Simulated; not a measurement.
# Be2Si: a listed cell, distorted in several ways, part 2 of 2

A set of self-consistent runs on Be2Si under moves of single atoms, further strains and shifts, swapped elements, to map its energy surface near the listed cell.

DFT PBEsol, scalar-relativistic, plane waves, PAW.

### Step 6. Changed: mp_grid.shift [0.5, 0.5, 0.5]

Contents of input.yaml:

```yaml
crystal:
  lattice:
    - [0.0, 2.617164, 2.458764]
    - [2.617164, 0.0, 2.458764]
    - [2.617164, 2.617164, 0.0]
  atoms:
    - { symbol: Be, position: [0.75, 0.75, 0.75] }
    - { symbol: Be, position: [0.25, 0.25, 0.25] }
    - { symbol: Si, position: [0.0, 0.0, 0.0] }
basis:
  ecutwfc: 420
kpoints:
  mp_grid: { grid: [12, 12, 12], shift: [0.5, 0.5, 0.5] }
hamiltonian:
  xc: pbesol
scf:
  occupations: { method: gaussian, width: 0.1 }
output:
  forces: true
  eigenvalues: true
  stress: true
```

Launch:

```
$ dft run input.yaml --threads 1 --pin off --max-ram 1331MiB --backend cpu --events-out ev --progress --plain --runs-dir out
```

Standard output, cut to the lines that bear on the results:

```text
Warning: crystal.symmetry: narrowed to the stabiliser of the k-point mesh — unitary ops 16 → 4; excluded 12 operations that carry a point of the 12×12×12 mesh (shift [0.5, 0.5, 0.5]) off the mesh (the run samples exactly the mesh kpoints.mp_grid names, as under crystal.symmetry.detect: [...]
Warning: RAYON_NUM_THREADS=1 ignored (pool sized by the plan → 1); use --threads N
[...]
Pseudopotentials: kind: paw
Pseudopotential: Be, paw, valence charge 2, recommended cutoff 420 eV (normal), Be.paw
Pseudopotential: Si, paw, valence charge 4, recommended cutoff 420 eV (normal), Si.paw
Functional definition: PBEsol
[...]
Crystal: 3 atoms, lattice volume = 33.683 Å³
Basis set: ecut = 420 eV, 637 PW (Γ), exchange–correlation on 50×50×50 points (8 copies of the dense FFT grid, shifted against one another)
Bands: 8, of which v1, the nominal top of the filled ones, is band 4 counted from 1 (3 counted from 0)
Symmetry: 4 space group operations
k-points: 468 of 1728
[...]
SCF iter   1: F=—  HF=-801.424092 eV  |F-HF|=—  |Δ(HF+E_count)|=         —  Δρ=2.21e-3  dr2=2.36e-3  ethr=1.77e-3  ⟨swp⟩=5.1  Hψ=30862  notcnv=0
[...]
SCF iter   6: F=-801.424421 eV  HF=-801.424421 eV  |F-HF|=4.31e-9  |Δ(HF+E_count)|=   7.22e-8  Δρ=3.53e-6  dr2=6.81e-9  ethr=1.25e-9  ⟨swp⟩=4.3  Hψ=11962  notcnv=0
[...]
SCF converged after 6 iterations
Free energy (F): -801.424421 eV
[...]
E sigma→0 (E₀):  -801.423651 eV
Entropy (-TS):   -0.001539 eV (-0.513 meV/atom)
Fermi energy:    8.173888 eV
[...]
--- Forces (eV/Å), atoms counted from 1 ---
  atom   1  Be     0.00155771     0.00155771     0.00525426
  atom   2  Be    -0.00155771    -0.00155771    -0.00525426
  atom   3  Si    -0.00000000    -0.00000000     0.00000000
[...]
--- Stress (GPa, compression-positive) ---
        7.739458       0.079927      -0.009264
        0.079927       7.739458      -0.009264
       -0.009264      -0.009264      11.059701
  P = ⅓ Tr σ = 8.8462 GPa (88.462 kbar)
--- Band table (eV; the first three rows and the last of 468) ---
  k-point 0: bands = ["-4.3628", "7.9522", "8.4040", "8.4518", "9.2517", "9.2818", "9.7884", "15.0610"]
[...]
```

Wall time 8 s (1 thread of an Arm CPU, shared host); peak memory 0.41 GiB.

```csv
run,ending,energy change,pressure (GPa),gap (eV),force (eV/Å),cycles,time
step 5,converged,0,8.8,0.00,0.00,6,2.9 s
variant,converged,-0.2 meV/atom,8.8,0.00,0.01,6,8 s
```

Changing the k-point mesh hardly moves the energy: -0.2 meV/atom. Cost: 8 s against 2.9 s.

### Step 7. A single atom displaced

Against the listed cell: atom 1 (Be) moved by 0.23 Å.

Contents of input.yaml:

```yaml
crystal:
  lattice:
    - [0.0, 2.64, 2.64]
    - [2.64, 0.0, 2.64]
    - [2.64, 2.64, 0.0]
  atoms:
    - { symbol: Be, position: [0.7293125, 0.7648238636, 0.8103731061] }
    - { symbol: Be, position: [0.25, 0.25, 0.25] }
    - { symbol: Si, position: [0.0, 0.0, 0.0] }
basis:
  ecutwfc: 420
kpoints:
  mp_grid: { grid: [12, 12, 12] }
hamiltonian:
  xc: pbesol
scf:
  occupations: { method: gaussian, width: 0.1 }
output:
  forces: true
  stress: true
  eigenvalues: true
```

Launch:

```
$ dft run input.yaml --threads 1 --pin off --max-ram 1331MiB --backend cpu --events-out ev --progress --plain --runs-dir out
```

Standard output, cut to the lines that bear on the results:

```text
Warning: RAYON_NUM_THREADS=1 ignored (pool sized by the plan → 1); use --threads N
[...]
[... 4 set-up lines as earlier in the session ...]
[...]
Crystal: 3 atoms, lattice volume = 36.799 Å³
Basis set: ecut = 420 eV, 725 PW (Γ), exchange–correlation on 50×50×50 points (8 copies of the dense FFT grid, shifted against one another)
Bands: 8, of which v1, the nominal top of the filled ones, is band 4 counted from 1 (3 counted from 0)
Symmetry: 1 space group operations
Space group: P1 (ITA 1), of the structure as read, at distance tolerance 3.3e-5 Å
k-points: 868 of 1728 (time reversal used)
[...]
SCF iter   1: F=—  HF=-801.401144 eV  |F-HF|=—  |Δ(HF+E_count)|=         —  Δρ=2.02e-3  dr2=2.33e-3  ethr=1.77e-3  ⟨swp⟩=5.4  Hψ=57601  notcnv=0
[...]
SCF iter   7: F=-801.401446 eV  HF=-801.401446 eV  |F-HF|=3.36e-9  |Δ(HF+E_count)|=   8.44e-8  Δρ=3.00e-6  dr2=5.38e-9  ethr=1.25e-9  ⟨swp⟩=4.3  Hψ=21399  notcnv=0
[...]
SCF converged after 7 iterations
Free energy (F): -801.401446 eV
[...]
E sigma→0 (E₀):  -801.400387 eV
Entropy (-TS):   -0.002116 eV (-0.705 meV/atom)
Fermi energy:    7.319928 eV
[...]
--- Forces (eV/Å), atoms counted from 1 ---
  atom   1  Be    -0.84787095    -0.43977379    -0.26800567
  atom   2  Be     0.05367343     0.01569086    -0.04057770
  atom   3  Si     0.79418550     0.42407679     0.30858201
[...]
--- Stress (GPa, compression-positive) ---
        0.246590       1.247204       1.807782
        1.247204       0.047598       3.338050
        1.807781       3.338050       0.067346
  P = ⅓ Tr σ = 0.1205 GPa (1.205 kbar)
--- Band table (eV; the first three rows and the last of 868) ---
  k-point 0: bands = ["-4.7177", "7.1898", "7.6441", "7.6705", "8.0879", "8.1628", "8.9126", "13.2445"]
[...]
```

Run time: 30 s. Hardware: 1 thread of an Arm CPU, shared host; peak memory 0.65 GiB.

Sizes of the forces (eV/Å): Be1 0.99, Be2 0.07, Si3 0.95.

### Step 8. Substitution of an element, cell strained: Be → Ca, first probe

Against the listed cell: Ca takes all sites of Be, and lengths are scaled by 1.317 as a first guess of the size; strain xx, yy, zz, yz, xz, xy = +0.9, +0.9, +0.9, +0.0, +0.0, +0.0 %.

Contents of input.yaml:

```yaml
crystal:
  lattice:
    - [0.0, 3.5082450297, 3.5082450297]
    - [3.5082450297, 0.0, 3.5082450297]
    - [3.5082450297, 3.5082450297, 0.0]
  atoms:
    - { symbol: Ca, position: [0.75, 0.75, 0.75] }
    - { symbol: Ca, position: [0.25, 0.25, 0.25] }
    - { symbol: Si, position: [0.0, 0.0, 0.0] }
basis:
  ecutwfc: 420
kpoints:
  mp_grid: { grid: [4, 4, 4] }
hamiltonian:
  xc: pbesol
scf:
  occupations: { method: gaussian, width: 0.1 }
output:
  forces: true
  stress: true
  eigenvalues: true
```

Launch:

```
$ dft run input.yaml --threads 1 --pin off --max-ram 1331MiB --backend cpu --events-out ev --progress --plain --runs-dir out
```

Standard output, cut to the lines that bear on the results:

```text
Warning: RAYON_NUM_THREADS=1 ignored (pool sized by the plan → 1); use --threads N
[...]
[... 1 set-up line as earlier in the session ...]
Pseudopotential: Ca, paw, valence charge 10, recommended cutoff 420 eV (normal), Ca.paw
[... 2 set-up lines as earlier in the session ...]
[...]
Crystal: 3 atoms, lattice volume = 86.357 Å³
Basis set: ecut = 420 eV, 1687 PW (Γ), exchange–correlation on 72×72×72 points (8 copies of the dense FFT grid, shifted against one another)
Bands: 16, of which v1, the nominal top of the filled ones, is band 12 counted from 1 (11 counted from 0)
[... 1 set-up line as earlier in the session ...]
Space group: Fm-3m (ITA 225), of the structure as read, at distance tolerance 4.4e-5 Å
k-points: 8 of 64
[...]
SCF iter   1: F=—  HF=-4210.303602 eV  |F-HF|=—  |Δ(HF+E_count)|=         —  Δρ=2.87e-3  dr2=9.47e-3  ethr=1.77e-3  ⟨swp⟩=6.2  Hψ=722  notcnv=0
[...]
SCF iter   6: F=-4210.301887 eV  HF=-4210.301887 eV  |F-HF|=2.84e-9  |Δ(HF+E_count)|=   3.15e-8  Δρ=1.71e-6  dr2=4.64e-9  ethr=2.65e-10  ⟨swp⟩=2.8  Hψ=492  notcnv=0
[...]
SCF converged after 6 iterations
Free energy (F): -4210.301887 eV
[...]
E sigma→0 (E₀):  -4210.301823 eV
Entropy (-TS):   -0.000129 eV (-0.043 meV/atom)
Fermi energy:    5.759007 eV
[...]
--- Forces (eV/Å), atoms counted from 1 ---
  atom   1  Ca     0.00000000     0.00000000    -0.00000000
  atom   2  Ca     0.00000000     0.00000000    -0.00000000
  atom   3  Si    -0.00000000     0.00000000     0.00000000
[...]
--- Stress (GPa, compression-positive) ---
        1.303871      -0.000000       0.000000
        0.000000       1.303871       0.000000
        0.000000      -0.000000       1.303871
  P = ⅓ Tr σ = 1.3039 GPa (13.039 kbar)
--- Band table (eV; the first three rows and the last of 8) ---
  k-point 0: bands = ["-34.7215", "-34.6627", "-15.8967", "-15.8967", "-15.8967", "-15.7243", "-15.7243", "-15.7243", "-1.1355", "5.0628", "5.0628", "5.0628", "7.3590", "7.3590", "7.4573", "10.5783"]
[...]
```

Run time: 1.1 s. Hardware: 1 thread of an Arm CPU, shared host; peak memory 0.29 GiB.

### Step 9. One element swapped, cell strained: Be → Ca

Changes to input.yaml since step 8:

```diff
@@ -12,3 +12,3 @@
 kpoints:
-  mp_grid: { grid: [4, 4, 4] }
+  mp_grid: { grid: [10, 10, 10] }
 hamiltonian:
@@ -16,3 +16,3 @@
 scf:
-  occupations: { method: gaussian, width: 0.1 }
+  occupations: { method: gaussian, width: 0.02 }
 output:
@@ -21 +21,2 @@
   eigenvalues: true
+  populations: true
```

Launch:

```
$ dft run input.yaml --threads 1 --pin off --max-ram 1331MiB --backend cpu --events-out ev --progress --plain --runs-dir out
```

Standard output, cut to the lines that bear on the results:

```text
Warning: RAYON_NUM_THREADS=1 ignored (pool sized by the plan → 1); use --threads N
[...]
[... 4 set-up lines as earlier in the session ...]
[...]
Crystal: 3 atoms, lattice volume = 86.357 Å³
Basis set: ecut = 420 eV, 1687 PW (Γ), exchange–correlation on 72×72×72 points (8 copies of the dense FFT grid, shifted against one another)
Bands: 16, of which v1, the nominal top of the filled ones, is band 12 counted from 1 (11 counted from 0)
[... 2 set-up lines as earlier in the session ...]
k-points: 47 of 1000
[...]
SCF iter   1: F=—  HF=-4210.319162 eV  |F-HF|=—  |Δ(HF+E_count)|=         —  Δρ=3.14e-3  dr2=1.34e-2  ethr=1.77e-3  ⟨swp⟩=7.5  Hψ=4714  notcnv=0
[...]
SCF converged after 6 iterations
Free energy (F): -4210.316398 eV
[...]
E sigma→0 (E₀):  -4210.316398 eV
Fermi energy:    5.743925 eV
[...]
--- Forces (eV/Å), atoms counted from 1 ---
  atom   1  Ca    -0.00000000    -0.00000000     0.00000000
  atom   2  Ca    -0.00000000    -0.00000000     0.00000000
  atom   3  Si    -0.00000000    -0.00000000    -0.00000000
[...]
--- Stress (GPa, compression-positive) ---
        1.327462      -0.000000       0.000000
       -0.000000       1.327462       0.000000
       -0.000000       0.000000       1.327462
  P = ⅓ Tr σ = 1.3275 GPa (13.275 kbar)
--- Band table (eV; the first three rows and the last of 47) ---
  k-point 0: bands = ["-34.7289", "-34.6701", "-15.9035", "-15.9035", "-15.9035", "-15.7311", "-15.7311", "-15.7311", "-1.1492", "5.0526", "5.0526", "5.0526", "7.3538", "7.3538", "7.4514", "10.5710"]
[...]
--- Löwdin populations: 3 sites ---
  site symbol       q [e]
     0     Ca      8.5927
     1     Ca      8.5927
     2     Si      6.2175
  spilling = 0.024879 (of n_electrons = 24.000000)
```

Wall time 4.8 s (1 thread of an Arm CPU, shared host); peak memory 0.34 GiB.

Per atom:

```csv
atom,Löwdin electrons
Ca1,8.59
Ca2,8.59
Si3,6.22
```

The Löwdin counts miss 0.60 of the 24 electrons, which the atomic orbitals do not span, so they are no charges.

### Step 10. Summary of results

What follows sums up all 2 parts.

```
step                                         case  energy (meV/atom)  pressure (GPa)  largest force (eV/Å)  gap on the mesh (eV)
   2              a change within the space group               +0.0             5.1                  0.00                  0.00
   4                   a change within a subgroup            +126.7*            -1.5                  0.32                  0.00
   5                   a change within a subgroup             +19.3*             8.8                  0.00                  0.00
   7                      a single atom displaced             +26.7*             0.1                  0.99                  0.00
   9  one element swapped, cell strained: Be → Ca                n/a             1.3                  0.00                  0.42
```

Energies are counted from step 2, with the smearing taken to zero; a star marks another k mesh, which can shift energies by itself, so starred rows don't rank against the others. Other atoms or functionals have another zero of energy (n/a). A gap of 0.00 means none on the mesh at this level.

In words: Among the distorted cells of the listed formula and level the largest force, 0.99 eV/Å, acts on Be1 in step 7. The pressure is 8.8 GPa in the smallest cell and -1.5 GPa in the largest; between them shape and moved atoms count too. The distorted cells of the listed formula and level show no gap on the mesh.

The gaps are Kohn-Sham values of a semilocal functional, not quasiparticle or optical gaps. Such gaps usually fall short of the measured ones.
